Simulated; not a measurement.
# CrSBr: the cost of one run


The runs add the D3(BJ) dispersion term to the functional named.

## 1. The system as given

It takes space group Pmmn (No. 59, orthorhombic). Conventional cell: a = 3.540 Å, b = 4.755 Å, c = 8.394 Å, α = 90.00°, β = 90.00°, γ = 90.00°. Cr (site symmetry mm2) is surrounded by 4 S at 2.39 to 2.42 Å and 2 Br at 2.51 Å. Around S (site symmetry mm2) lie 4 Cr at 2.39 to 2.42 Å. Around Br (site symmetry mm2) lie 2 Cr at 2.51 Å.

Structure file:

```cif
data_structure
_symmetry_space_group_name_H-M 'P 1'
_symmetry_Int_Tables_number 1
_cell_length_a 3.5405
_cell_length_b 4.7555
_cell_length_c 8.3940
_cell_angle_alpha 90.000
_cell_angle_beta 90.000
_cell_angle_gamma 90.000
_cell_volume 141.33
loop_
_atom_site_label
_atom_site_type_symbol
_atom_site_fract_x
_atom_site_fract_y
_atom_site_fract_z
_atom_site_occupancy
Cr1 Cr 0.50000 0.00000 0.87874 1
Cr2 Cr 0.00000 0.50000 0.12126 1
S1 S 0.50000 0.50000 0.92950 1
S2 S 0.00000 0.00000 0.07050 1
Br1 Br 0.00000 0.00000 0.66596 1
Br2 Br 0.50000 0.50000 0.33404 1
```

Starting moments: Cr 3.00 μB.

## 2. First run, at the start cell

input.yaml reads:

```yaml
crystal:
  lattice:
    - [3.54045614, 0.0, 0.0]
    - [0.0, 4.75547185, 0.0]
    - [0.0, 0.0, 8.39404235]
  atoms:
    - { symbol: Cr, position: [0.5, 0.0, 0.8787434], spin: 3.0 }
    - { symbol: Cr, position: [0.0, 0.5, 0.1212566], spin: 3.0 }
    - { symbol: S, position: [0.5, 0.5, 0.92950143] }
    - { symbol: S, position: [0.0, 0.0, 0.07049857] }
    - { symbol: Br, position: [0.0, 0.0, 0.66595786] }
    - { symbol: Br, position: [0.5, 0.5, 0.33404214] }
basis:
  ecutwfc: 420
  ecutrho_ratio: 4
kpoints:
  mp_grid: { grid: [6, 4, 4] }
hamiltonian:
  xc: pbe
  dispersion: d3bj
scf:
  occupations: { method: gaussian, width: 0.05 }
output:
  forces: true
  stress: true
  eigenvalues: true
  populations: true
magnetization:
  spin_polarized: true
relax:
  f_tol: 0.03
  max_steps: 60
  cell: { stress_tol: 0.3 }
```

Command:

```sh
$ dft run input.yaml --threads 8 --pin off --max-ram 22528MiB --backend cpu --events-out ev --progress --plain --runs-dir out
```

**Question.** How long does this run take on 8 threads of Intel Xeon 6975P-C (Granite Rapids), shared host, and how much memory does it need?

About 17 s, with a peak of 0.82 GiB.
